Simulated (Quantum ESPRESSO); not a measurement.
**TiTeS under changes of volume**

One of the cells (24.461 Å³/atom); the others are scaled copies at fixed shape and fractional positions:

```
CELL_PARAMETERS angstrom
3.60350 0.00000 0.00000
-1.80175 3.12072 0.00000
0.00000 0.00000 6.52559
ATOMIC_POSITIONS crystal
Te 0.00000 0.00000 0.74701
Ti 0.33333 0.66667 0.03327
S 0.66667 0.33333 0.21972
```

The cell comes from a database or a generator and needn't be the stable form of this composition.

| Property | Result |
| --- | --- |
| Program | Quantum ESPRESSO 7.5 |
| Functional | PBEsol |
| Potentials or basis | GBRV 1.5 PBEsol |
| Cutoff | 612 eV |
| Density cutoff | 4898 eV |
| k mesh | 9 × 9 × 4 |
| Occupations | fermi-dirac, width 0.05 eV |
| Spin | no spin polarisation |

```csv
volume (Å³/atom),energy over the lowest point (meV/atom),pressure (GPa),largest force (eV/Å)
22.994,3.90,2.2,0.613
23.483,0.00,0.4,0.379
23.972,?,?,?
24.461,7.12,-2.6,0.180
24.950,17.16,-3.9,0.364
25.440,30.93,-5.1,0.535
25.929,48.06,-6.1,0.695
```

Problem. What does the run at 23.972 Å³/atom give?

Solution. Energy over the lowest point 1.25 meV/atom; pressure -1.2 GPa; largest force 0.163 eV/Å.

Worked out: A Birch-Murnaghan fit of order 3 (a polynomial in V^(-2/3)) to the other rows has its minimum at 23.60 Å³/atom with B0 = V·E''(V) = 79 GPa and B' = 4.2 at fixed shape and positions, which overstates the stiffness. It gives 1.25 meV/atom at 23.972 Å³/atom, against the run's 1.25, and -dE/dV = -1.2 GPa, against -1.2.

Energies are extrapolated to zero smearing.

Caveats: this functional lacks dispersion, which binds the layers, so the pressure and a relaxed spacing across them are unreliable.

Timing: 7 timed runs behind this (PBEsol single point; inputs of 3 atoms) needed 25 to 27 s of wall time each (median 26 s), on 2 MPI ranks of Arm Neoverse V2. Launch command: `OMP_NUM_THREADS=1 mpirun -n 2 pw.x -nk 2 -in pw.in > pw.out`. The hosts were shared, so the times are rough.
